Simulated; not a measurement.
# C10H23P: one molecule under many settings

Aim: run C10H23P under a spread of inputs, and see what each costs and gives.

Computed with an electronic-structure code, Gaussian basis. Level: the settings change from run to run.

## (1) The molecule

An earlier PBE0-D4 in a triple-zeta def2 set relaxation fixed the geometry.

SMILES `CC(C)P(C(C)C)C(C)(C)C`, 34 atoms, charge 0, spin multiplicity 1.

Atoms are counted from 1 here; the program's logs count them from 0.

Bond lengths: C1–C2 1.522 Å, C1–H12 1.092 Å, C1–H13 1.091 Å, C1–H14 1.095 Å, C2–C3 1.528 Å, C2–P4 1.872 Å, C2–H15 1.094 Å, C3–H16 1.091 Å, C3–H17 1.095 Å, C3–H18 1.092 Å, P4–C5 1.866 Å, P4–C8 1.898 Å, C5–C6 1.525 Å, C5–C7 1.525 Å, C5–H19 1.095 Å, C6–H20 1.090 Å, C6–H21 1.094 Å, C6–H22 1.094 Å and more. Angles: C2–C1–H12 112.0°, C2–C1–H13 112.3°, C2–C1–H14 110.2°, H12–C1–H13 107.6°, H12–C1–H14 107.1°, H13–C1–H14 107.4°, C1–C2–C3 111.5°, C1–C2–P4 118.2°, C1–C2–H15 107.8°, C3–C2–P4 110.2°, C3–C2–H15 105.7°, P4–C2–H15 102.2°, C2–C3–H16 112.5°, C2–C3–H17 110.0°, C2–C3–H18 111.1°, H16–C3–H17 107.3°, H16–C3–H18 107.5°, H17–C3–H18 108.2° and more.

## (2) CAM-B3LYP/def2-TZVPP

Options: relativity set to scalar, high accuracy.

Contents of in.yaml:

```yaml
crystal:
  periodic: [false, false, false]
  atoms:
    - {symbol: C, position_ang: [0.740346, 0.365187, 2.301219]}
    - {symbol: C, position_ang: [0.421577, 1.331426, 1.169427]}
    - {symbol: C, position_ang: [-0.395407, 2.523850, 1.663994]}
    - {symbol: P, position_ang: [-0.328265, 0.639064, -0.400374]}
    - {symbol: C, position_ang: [-1.474455, -0.702333, 0.206070]}
    - {symbol: C, position_ang: [-2.572655, -0.096263, 1.073717]}
    - {symbol: C, position_ang: [-2.120889, -1.434568, -0.964857]}
    - {symbol: C, position_ang: [1.098914, -0.303109, -1.223040]}
    - {symbol: C, position_ang: [0.736114, -0.411469, -2.707426]}
    - {symbol: C, position_ang: [2.367197, 0.542773, -1.129401]}
    - {symbol: C, position_ang: [1.390744, -1.693435, -0.669285]}
    - {symbol: H, position_ang: [-0.155927, -0.129480, 2.682114]}
    - {symbol: H, position_ang: [1.441996, -0.412179, 1.996406]}
    - {symbol: H, position_ang: [1.192278, 0.903428, 3.140928]}
    - {symbol: H, position_ang: [1.366881, 1.748223, 0.809089]}
    - {symbol: H, position_ang: [-1.361479, 2.225703, 2.074551]}
    - {symbol: H, position_ang: [0.147950, 3.047615, 2.456872]}
    - {symbol: H, position_ang: [-0.587050, 3.232243, 0.855764]}
    - {symbol: H, position_ang: [-0.910035, -1.423602, 0.807114]}
    - {symbol: H, position_ang: [-2.193629, 0.307062, 2.012201]}
    - {symbol: H, position_ang: [-3.315122, -0.861092, 1.321447]}
    - {symbol: H, position_ang: [-3.089758, 0.710233, 0.545704]}
    - {symbol: H, position_ang: [-1.407185, -2.012211, -1.551846]}
    - {symbol: H, position_ang: [-2.616471, -0.729984, -1.639008]}
    - {symbol: H, position_ang: [-2.879040, -2.131629, -0.594648]}
    - {symbol: H, position_ang: [1.541428, -0.921068, -3.248271]}
    - {symbol: H, position_ang: [0.601038, 0.578722, -3.147935]}
    - {symbol: H, position_ang: [-0.183450, -0.973057, -2.875313]}
    - {symbol: H, position_ang: [3.123835, 0.136110, -1.808607]}
    - {symbol: H, position_ang: [2.185408, 1.580831, -1.423539]}
    - {symbol: H, position_ang: [2.794887, 0.539021, -0.124829]}
    - {symbol: H, position_ang: [1.679412, -1.666968, 0.382339]}
    - {symbol: H, position_ang: [2.222292, -2.141139, -1.225517]}
    - {symbol: H, position_ang: [0.538518, -2.367904, -0.765093]}
basis:
  gaussian: {orbitals: def2-TZVPP}
hamiltonian: {xc: {name: CAM-B3LYP}, pseudopotentials: {relativity: scalar}}
accuracy: high
```

Run with:

```bash
dft run in.yaml --threads 11 --pin off --events-out ev --progress --plain --max-ram 166912MiB --backend cuda --devices 0, --max-vram 75GiB
```

The program printed (excerpt; [...] marks lines left out):

```text
Functional definition: CAM-B3LYP
  name "CAM-B3LYP"
  cite "Yanai, Tew & Handy, Chem. Phys. Lett. 393, 51 (2004) doi:10.1016/j.cplett.2004.06.011"
  cite "Iikura, Tsuneda, Yanai & Hirao, J. Chem. Phys. 115, 3540 (2001) doi:10.1063/1.1383587"
  cite "Becke, Phys. Rev. A 38, 3098 (1988) doi:10.1103/PhysRevA.38.3098"
  cite "Lee, Yang & Parr, Phys. Rev. B 37, 785 (1988) doi:10.1103/PhysRevB.37.785"
  cite "Vosko, Wilk & Nusair, Can. J. Phys. 58, 1200 (1980) doi:10.1139/p80-159"
[...]
  # Exact exchange under (alpha + beta erf(omega r))/r, Becke's under what is left of 1/r.
[...]
12535 factors; integrals over basis functions are off by at most 2.3e-7 eV
1259 factors; integrals over basis functions are off by at most 2.8e-9 eV
[...]
mean field -20056.50959051 eV, -737.0631326609 hartree, gradient 5.5e-8 eV, S^2 0.000000; 0 other end points of the search recorded, 0 dependent functions left out
reference -20056.50962403 eV, -737.0631338926 hartree; 49, 49 occupied and 625, 625 virtual orbitals, 12535 factors
Total energy: -20056.50962403 eV, -737.0631338926 hartree
Relativity: scalar
```

Wall time 15 s (1 × H100 with 11 threads of AMD EPYC 7R13, shared host); peak host memory 3.4 GiB.

## (3) B97M-V/cc-pVDZ

in.yaml, as its differences from that of step 2:

```diff
@@ -38,4 +38,4 @@
 basis:
-  gaussian: {orbitals: def2-TZVPP}
-hamiltonian: {xc: {name: CAM-B3LYP}, pseudopotentials: {relativity: scalar}}
-accuracy: high
+  gaussian: {orbitals: cc-pVDZ}
+hamiltonian: {xc: {name: B97M-V}}
+output: {forces: true}
```

Same command.

The program printed (excerpt; [...] marks lines left out):

```text
Functional definition: B97M-V
  name "B97M-V"
  cite "Mardirossian & Head-Gordon, J. Chem. Phys. 142, 074111 (2015) doi:10.1063/1.4907719"
  cite "Becke, J. Chem. Phys. 107, 8554 (1997) doi:10.1063/1.475007"
  cite "Vydrov & Van Voorhis, J. Chem. Phys. 133, 244103 (2010) doi:10.1063/1.3521275"
  # Of w^i u^j: cxij and so on, Table III.
[...]
  gx(w, u) = cx00 + cx01*u + cx02*u^2 + (cx10 + cx11*u)*w
[...]
Atom 30 at     2.794887     0.539021    -0.124829 Å, force     0.068954     0.000978     0.125137 eV/Å
Atom 31 at     1.679412    -1.666968     0.382339 Å, force     0.043213    -0.007257     0.149253 eV/Å
Atom 32 at     2.222292    -2.141139    -1.225517 Å, force     0.110338    -0.072353    -0.068193 eV/Å
Atom 33 at     0.538518    -2.367904    -0.765093 Å, force    -0.096991    -0.104647    -0.014915 eV/Å
Dipole moment:     0.122418    -0.168332     0.142422 e Å
```

Run time: 2.9 s. Hardware: 1 × H100 with 11 threads of AMD EPYC 7R13, shared host; peak host memory 1.1 GiB.

Largest force 0.453 eV/Å, dipole 1.21 D.

## (4) wB97M-V/def2-TZVPP

This run has atoms shaken by 0.15 Å.

Contents of in.yaml:

```yaml
crystal:
  periodic: [false, false, false]
  atoms:
    - {symbol: C, position_ang: [0.580650, 0.267792, 2.392506]}
    - {symbol: C, position_ang: [0.343691, 1.359251, 1.050540]}
    - {symbol: C, position_ang: [-0.169477, 2.649626, 1.731277]}
    - {symbol: P, position_ang: [-0.264769, 0.504200, -0.340813]}
    - {symbol: C, position_ang: [-1.621650, -0.902158, 0.096373]}
    - {symbol: C, position_ang: [-2.609300, -0.127950, 1.279083]}
    - {symbol: C, position_ang: [-2.170707, -1.397070, -1.126129]}
    - {symbol: C, position_ang: [0.919714, -0.381087, -1.153931]}
    - {symbol: C, position_ang: [0.792307, -0.542844, -2.644210]}
    - {symbol: C, position_ang: [2.307903, 0.390370, -0.950293]}
    - {symbol: C, position_ang: [1.306208, -1.617702, -0.715439]}
    - {symbol: H, position_ang: [-0.156773, 0.095187, 2.696256]}
    - {symbol: H, position_ang: [1.150992, -0.145269, 2.099954]}
    - {symbol: H, position_ang: [1.112084, 0.955586, 3.277247]}
    - {symbol: H, position_ang: [1.320730, 1.776035, 0.587446]}
    - {symbol: H, position_ang: [-1.270910, 2.424224, 2.207431]}
    - {symbol: H, position_ang: [0.032708, 3.020083, 2.249849]}
    - {symbol: H, position_ang: [-0.590207, 3.136409, 0.828678]}
    - {symbol: H, position_ang: [-0.907730, -1.659940, 0.818960]}
    - {symbol: H, position_ang: [-2.299698, 0.221209, 2.059662]}
    - {symbol: H, position_ang: [-3.320265, -0.913010, 1.418599]}
    - {symbol: H, position_ang: [-3.144610, 0.772065, 0.546949]}
    - {symbol: H, position_ang: [-1.365356, -1.845426, -1.761311]}
    - {symbol: H, position_ang: [-2.468428, -0.567366, -1.470262]}
    - {symbol: H, position_ang: [-2.998036, -2.078613, -0.445977]}
    - {symbol: H, position_ang: [1.577908, -1.037158, -2.949180]}
    - {symbol: H, position_ang: [0.523364, 0.532005, -3.012294]}
    - {symbol: H, position_ang: [-0.106582, -1.090695, -2.616435]}
    - {symbol: H, position_ang: [3.201388, 0.456371, -1.617440]}
    - {symbol: H, position_ang: [2.211799, 1.643573, -1.375040]}
    - {symbol: H, position_ang: [2.891616, 0.562165, -0.421511]}
    - {symbol: H, position_ang: [1.669463, -1.402106, 0.273946]}
    - {symbol: H, position_ang: [2.393607, -2.478756, -1.259356]}
    - {symbol: H, position_ang: [0.463155, -2.348054, -0.595998]}
basis:
  gaussian: {orbitals: def2-TZVPP}
hamiltonian: {xc: {name: wB97M-V}}
output: {forces: true}
```

Same command.

The program printed:

```text
Functional definition: wB97M-V
  name "wB97M-V"
  cite "Mardirossian & Head-Gordon, J. Chem. Phys. 144, 214110 (2016) doi:10.1063/1.4952647"
  cite "Becke, J. Chem. Phys. 107, 8554 (1997) doi:10.1063/1.475007"
  cite "Vydrov & Van Voorhis, J. Chem. Phys. 133, 244103 (2010) doi:10.1063/1.3521275"
  # Of w^i u^j: cxij and so on, Table III.
  parameter omega = 0.3/bohr
  parameter cx = 0.15
  parameter cx01 = 1.007
  parameter cx10 = 0.259
  parameter css00 = 0.443
  parameter css04 = -1.437
  parameter css10 = -4.535
  parameter css20 = -3.390
  parameter css43 = 4.278
  parameter cos00 = 1.000
  parameter cos10 = 1.358
  parameter cos20 = 2.924
  parameter cos21 = -8.812
  parameter cos60 = -1.390
  parameter cos61 = 9.142
  parameter b = 6.0
  parameter c = 0.01
  gx(w, u) = 1 - cx + cx01*u + cx10*w
  gss(w, u) = css00 + css04*u^4 + css10*w + css20*w^2 + css43*w^4*u^3
  gos(w, u) = cos00 + cos10*w + (cos20 + cos21*u)*w^2 + (cos60 + cos61*u)*w^6
  exchange = spin_sum(e_x_unif_sr(omega)*gx(b97_w, b97_u_x)) + cx*exact_x_sr(omega) + exact_x_lr(omega)
  correlation = spin_sum(e_c_pw_mod_same_spin*gss(b97_w, b97_u_same))
      + integral(e_c_pw_mod_opposite_spin*gos(b97_w_opposite, b97_u_opposite)) + vv10(b, c)
3444 factors; their error is unknown
906 factors; integrals over basis functions are off by at most 8.3e-6 eV
mean field evaluation 1: about -19982.6313 eV, gradient 9.7e1 eV
mean field evaluation 2: about -19990.0286 eV, gradient 7.7e1 eV
mean field evaluation 4: about -20003.7251 eV, gradient 4.4e0 eV
mean field evaluation 8: about -20003.7695 eV, gradient 1.0e-1 eV
mean field evaluation 16: about -20003.7084 eV, gradient 1.6e-3 eV
mean field -20003.70841898 eV, -735.1227253969 hartree, gradient 2.2e-5 eV, S^2 0.000000; 0 other end points of the search recorded, 0 dependent functions left out
the calculation of the forces begins
reference -20003.70849403 eV, -735.1227281549 hartree; 49, 49 occupied and 625, 625 virtual orbitals, 3444 factors
Total energy: -20003.70849403 eV, -735.1227281549 hartree
Atom 0 at     0.580650     0.267792     2.392506 Å, force    -1.157736    26.604993     3.664088 eV/Å
Atom 1 at     0.343691     1.359251     1.050540 Å, force     3.745502     0.042167     5.289393 eV/Å
Atom 2 at    -0.169477     2.649626     1.731277 Å, force   -24.969764   -32.714099   -45.758037 eV/Å
Atom 3 at    -0.264769     0.504200    -0.340813 Å, force    -6.798546     1.737940    -0.487941 eV/Å
Atom 4 at    -1.621650    -0.902158     0.096373 Å, force     6.347579     2.845914     7.871585 eV/Å
Atom 5 at    -2.609300    -0.127950     1.279083 Å, force    -4.236894    -3.027816   -14.533874 eV/Å
Atom 6 at    -2.170707    -1.397070    -1.126129 Å, force    -0.010141    -7.748987     4.544413 eV/Å
Atom 7 at     0.919714    -0.381087    -1.153931 Å, force     7.365175     2.828613    -3.340204 eV/Å
Atom 8 at     0.792307    -0.542844    -2.644210 Å, force    -5.487235     5.985592     1.563994 eV/Å
Atom 9 at     2.307903     0.390370    -0.950293 Å, force   -14.290039     2.247713   -18.759446 eV/Å
Atom 10 at     1.306208    -1.617702    -0.715439 Å, force     2.558118    -8.752402     3.252209 eV/Å
Atom 11 at    -0.156773     0.095187     2.696256 Å, force   -18.925265    -5.616764     7.303631 eV/Å
Atom 12 at     1.150992    -0.145269     2.099954 Å, force    22.136660   -18.359761   -10.923437 eV/Å
Atom 13 at     1.112084     0.955586     3.277247 Å, force    -1.236861    -1.609434    -2.174721 eV/Å
Atom 14 at     1.320730     1.776035     0.587446 Å, force    -0.978685    -1.285029     1.099634 eV/Å
Atom 15 at    -1.270910     2.424224     2.207431 Å, force     2.043066    -0.091943    -0.984392 eV/Å
Atom 16 at     0.032708     3.020083     2.249849 Å, force    20.157918    31.280250    43.511216 eV/Å
Atom 17 at    -0.590207     3.136409     0.828678 Å, force     0.677733     1.115980     0.807600 eV/Å
Atom 18 at    -0.907730    -1.659940     0.818960 Å, force    -2.312014     1.463228    -2.161944 eV/Å
Atom 19 at    -2.299698     0.221209     2.059662 Å, force     4.275703     3.766337     8.412961 eV/Å
Atom 20 at    -3.320265    -0.913010     1.418599 Å, force    -0.940923    -0.159557     0.470851 eV/Å
Atom 21 at    -3.144610     0.772065     0.546949 Å, force     1.239137    -2.406248     2.462245 eV/Å
Atom 22 at    -1.365356    -1.845426    -1.761311 Å, force    -1.517210    -0.354367     0.710680 eV/Å
Atom 23 at    -2.468428    -0.567366    -1.470262 Å, force    -3.492475     5.627571    -3.823319 eV/Å
Atom 24 at    -2.998036    -2.078613    -0.445977 Å, force     1.434049     1.002077    -3.533554 eV/Å
Atom 25 at     1.577908    -1.037158    -2.949180 Å, force     3.861630    -2.145164    -2.225133 eV/Å
Atom 26 at     0.523364     0.532005    -3.012294 Å, force     0.856196    -2.123688    -0.272303 eV/Å
Atom 27 at    -0.106582    -1.090695    -2.616435 Å, force    -0.928376    -0.911867    -1.502547 eV/Å
Atom 28 at     3.201388     0.456371    -1.617440 Å, force    -1.030876    -2.222063    -2.097647 eV/Å
Atom 29 at     2.211799     1.643573    -1.375040 Å, force    -0.659983    -2.903719     1.390420 eV/Å
Atom 30 at     2.891616     0.562165    -0.421511 Å, force    14.302615     3.649998    18.559627 eV/Å
Atom 31 at     1.669463    -1.402106     0.273946 Å, force     0.387786    -1.159321     0.855690 eV/Å
Atom 32 at     2.393607    -2.478756    -1.259356 Å, force    -3.260595     3.084771     1.111864 eV/Å
Atom 33 at     0.463155    -2.348054    -0.595998 Å, force     0.844749     0.309086    -0.303599 eV/Å
Dipole moment:     0.145523    -0.131372     0.221209 e Å
```

Wall time 5 s (1 × H100 with 11 threads of AMD EPYC 7R13, shared host); peak host memory 1.5 GiB.

Largest force 61.543 eV/Å, dipole 1.42 D.

## (5) wB97X-V/ANO-RCC-VTZP

This run has atoms shaken by 0.15 Å, density fitting with cc-pVTZ-jkfit.

Contents of in.yaml:

```yaml
crystal:
  periodic: [false, false, false]
  atoms:
    - {symbol: C, position_ang: [0.712255, 0.032773, 2.565533]}
    - {symbol: C, position_ang: [0.385539, 1.242901, 1.249270]}
    - {symbol: C, position_ang: [-0.557244, 2.807532, 1.685376]}
    - {symbol: P, position_ang: [-0.361587, 0.523421, -0.481055]}
    - {symbol: C, position_ang: [-1.493263, -0.815685, 0.338010]}
    - {symbol: C, position_ang: [-2.469089, 0.158469, 1.299252]}
    - {symbol: C, position_ang: [-2.100331, -1.716495, -1.091936]}
    - {symbol: C, position_ang: [0.993872, -0.171348, -1.131467]}
    - {symbol: C, position_ang: [0.620304, -0.426881, -2.912846]}
    - {symbol: C, position_ang: [2.156647, 0.656907, -1.188283]}
    - {symbol: C, position_ang: [1.334465, -1.842503, -0.623060]}
    - {symbol: H, position_ang: [0.205820, -0.051147, 2.545343]}
    - {symbol: H, position_ang: [1.580624, -0.634583, 2.029103]}
    - {symbol: H, position_ang: [1.353276, 0.996000, 3.304301]}
    - {symbol: H, position_ang: [1.461425, 1.863649, 0.934580]}
    - {symbol: H, position_ang: [-1.391745, 2.260894, 2.046010]}
    - {symbol: H, position_ang: [0.271775, 2.901531, 2.509471]}
    - {symbol: H, position_ang: [-0.173850, 3.070175, 0.716316]}
    - {symbol: H, position_ang: [-0.762235, -1.692530, 0.800480]}
    - {symbol: H, position_ang: [-2.456734, 0.557010, 2.292824]}
    - {symbol: H, position_ang: [-3.334492, -0.846022, 1.491789]}
    - {symbol: H, position_ang: [-2.928549, 0.939134, 0.446847]}
    - {symbol: H, position_ang: [-1.230779, -2.087556, -1.388813]}
    - {symbol: H, position_ang: [-2.611548, -0.777298, -1.679927]}
    - {symbol: H, position_ang: [-2.867908, -2.052905, -0.638225]}
    - {symbol: H, position_ang: [1.315479, -1.068299, -3.394727]}
    - {symbol: H, position_ang: [0.574038, 0.660634, -3.329784]}
    - {symbol: H, position_ang: [-0.467925, -1.028013, -3.079195]}
    - {symbol: H, position_ang: [3.305334, 0.251757, -1.967318]}
    - {symbol: H, position_ang: [2.182565, 1.588019, -1.638373]}
    - {symbol: H, position_ang: [2.631922, 0.269159, -0.336537]}
    - {symbol: H, position_ang: [1.777928, -1.586182, 0.555225]}
    - {symbol: H, position_ang: [2.410780, -2.285767, -1.448661]}
    - {symbol: H, position_ang: [0.307983, -2.138614, -0.911418]}
basis:
  gaussian: {orbitals: ANO-RCC-VTZP, fitting: {mean_field: cc-pVTZ-jkfit}}
hamiltonian: {xc: {name: wB97X-V}}
```

The command is unchanged.

The program printed (excerpt; [...] marks lines left out):

```text
Functional definition: wB97X-V
  name "wB97X-V"
  cite "Mardirossian & Head-Gordon, Phys. Chem. Chem. Phys. 16, 9904 (2014) doi:10.1039/C3CP54374A"
  cite "Becke, J. Chem. Phys. 107, 8554 (1997) doi:10.1063/1.475007"
  cite "Vydrov & Van Voorhis, J. Chem. Phys. 133, 244103 (2010) doi:10.1063/1.3521275"
[...]
      + integral(e_c_pw_opposite_spin*poly(b97_u_opposite, cos0, cos1)) + vv10(b, c)
1601 factors; integrals over basis functions are off by at most 4.2e-1 eV
1601 factors; integrals over basis functions are off by at most 1.2e-3 eV
[...]
mean field -20022.47141418 eV, -735.8122527524 hartree, gradient 4.6e-5 eV, S^2 0.000000; 0 other end points of the search recorded, 0 dependent functions left out
reference -20022.47140841 eV, -735.8122525406 hartree; 49, 49 occupied and 607, 607 virtual orbitals, 1601 factors
Total energy: -20022.47140841 eV, -735.8122525406 hartree
Relativity: scalar
```

It took 8.5 s on 1 × H100 with 11 threads of AMD EPYC 7R13, shared host; peak host memory 1.4 GiB.

## (6) r2SCAN50/def2-SVP

This run has charge +1, multiplicity 2, D3(BJ) with three-body dispersion, high accuracy, the search for lower states set to light.

Contents of in.yaml:

```yaml
crystal:
  periodic: [false, false, false]
  atoms:
    - {symbol: C, position_ang: [0.740346, 0.365187, 2.301219]}
    - {symbol: C, position_ang: [0.421577, 1.331426, 1.169427]}
    - {symbol: C, position_ang: [-0.395407, 2.523850, 1.663994]}
    - {symbol: P, position_ang: [-0.328265, 0.639064, -0.400374]}
    - {symbol: C, position_ang: [-1.474455, -0.702333, 0.206070]}
    - {symbol: C, position_ang: [-2.572655, -0.096263, 1.073717]}
    - {symbol: C, position_ang: [-2.120889, -1.434568, -0.964857]}
    - {symbol: C, position_ang: [1.098914, -0.303109, -1.223040]}
    - {symbol: C, position_ang: [0.736114, -0.411469, -2.707426]}
    - {symbol: C, position_ang: [2.367197, 0.542773, -1.129401]}
    - {symbol: C, position_ang: [1.390744, -1.693435, -0.669285]}
    - {symbol: H, position_ang: [-0.155927, -0.129480, 2.682114]}
    - {symbol: H, position_ang: [1.441996, -0.412179, 1.996406]}
    - {symbol: H, position_ang: [1.192278, 0.903428, 3.140928]}
    - {symbol: H, position_ang: [1.366881, 1.748223, 0.809089]}
    - {symbol: H, position_ang: [-1.361479, 2.225703, 2.074551]}
    - {symbol: H, position_ang: [0.147950, 3.047615, 2.456872]}
    - {symbol: H, position_ang: [-0.587050, 3.232243, 0.855764]}
    - {symbol: H, position_ang: [-0.910035, -1.423602, 0.807114]}
    - {symbol: H, position_ang: [-2.193629, 0.307062, 2.012201]}
    - {symbol: H, position_ang: [-3.315122, -0.861092, 1.321447]}
    - {symbol: H, position_ang: [-3.089758, 0.710233, 0.545704]}
    - {symbol: H, position_ang: [-1.407185, -2.012211, -1.551846]}
    - {symbol: H, position_ang: [-2.616471, -0.729984, -1.639008]}
    - {symbol: H, position_ang: [-2.879040, -2.131629, -0.594648]}
    - {symbol: H, position_ang: [1.541428, -0.921068, -3.248271]}
    - {symbol: H, position_ang: [0.601038, 0.578722, -3.147935]}
    - {symbol: H, position_ang: [-0.183450, -0.973057, -2.875313]}
    - {symbol: H, position_ang: [3.123835, 0.136110, -1.808607]}
    - {symbol: H, position_ang: [2.185408, 1.580831, -1.423539]}
    - {symbol: H, position_ang: [2.794887, 0.539021, -0.124829]}
    - {symbol: H, position_ang: [1.679412, -1.666968, 0.382339]}
    - {symbol: H, position_ang: [2.222292, -2.141139, -1.225517]}
    - {symbol: H, position_ang: [0.538518, -2.367904, -0.765093]}
basis:
  gaussian: {orbitals: def2-SVP}
total_charge: 1
magnetization: {spin_polarized: true, initial_magnetization: 1}
hamiltonian: {xc: {name: r2SCAN50}, dispersion: d3bjatm}
accuracy: high
scf: {lower_state_search: light}
```

Launched as before.

The program printed (excerpt; [...] marks lines left out):

```text
Functional definition: r2SCAN50
  name "r2SCAN50"
  cite "Bursch, Neugebauer, Ehlert & Grimme, J. Chem. Phys. 156, 134105 (2022) doi:10.1063/5.0086040"
  cite "Furness, Kaplan, Ning, Perdew & Sun, J. Phys. Chem. Lett. 11, 8208 (2020) doi:10.1021/acs.jpclett.0c02405"
  cite "Furness, Kaplan, Ning, Perdew & Sun, J. Phys. Chem. Lett. 11, 9248 (2020) doi:10.1021/acs.jpclett.0c03077"
  parent r2scan
[...]
7128 factors; integrals over basis functions are off by at most 3.7e-8 eV
[...]
mean field -20007.66068567 eV, -735.2679685187 hartree, gradient 3.6e-8 eV, S^2 0.754068; 0 other end points of the search recorded, 0 dependent functions left out
reference -20007.66068738 eV, -735.2679685818 hartree; 49, 48 occupied and 224, 225 virtual orbitals, 7128 factors
Total energy: -20008.09561434 eV, -735.2839518525 hartree
```

It took 6.5 s on 1 × H100 with 11 threads of AMD EPYC 7R13, shared host; peak host memory 2.2 GiB.

⟨S²⟩ 0.754.

[end of part 1 of 3]
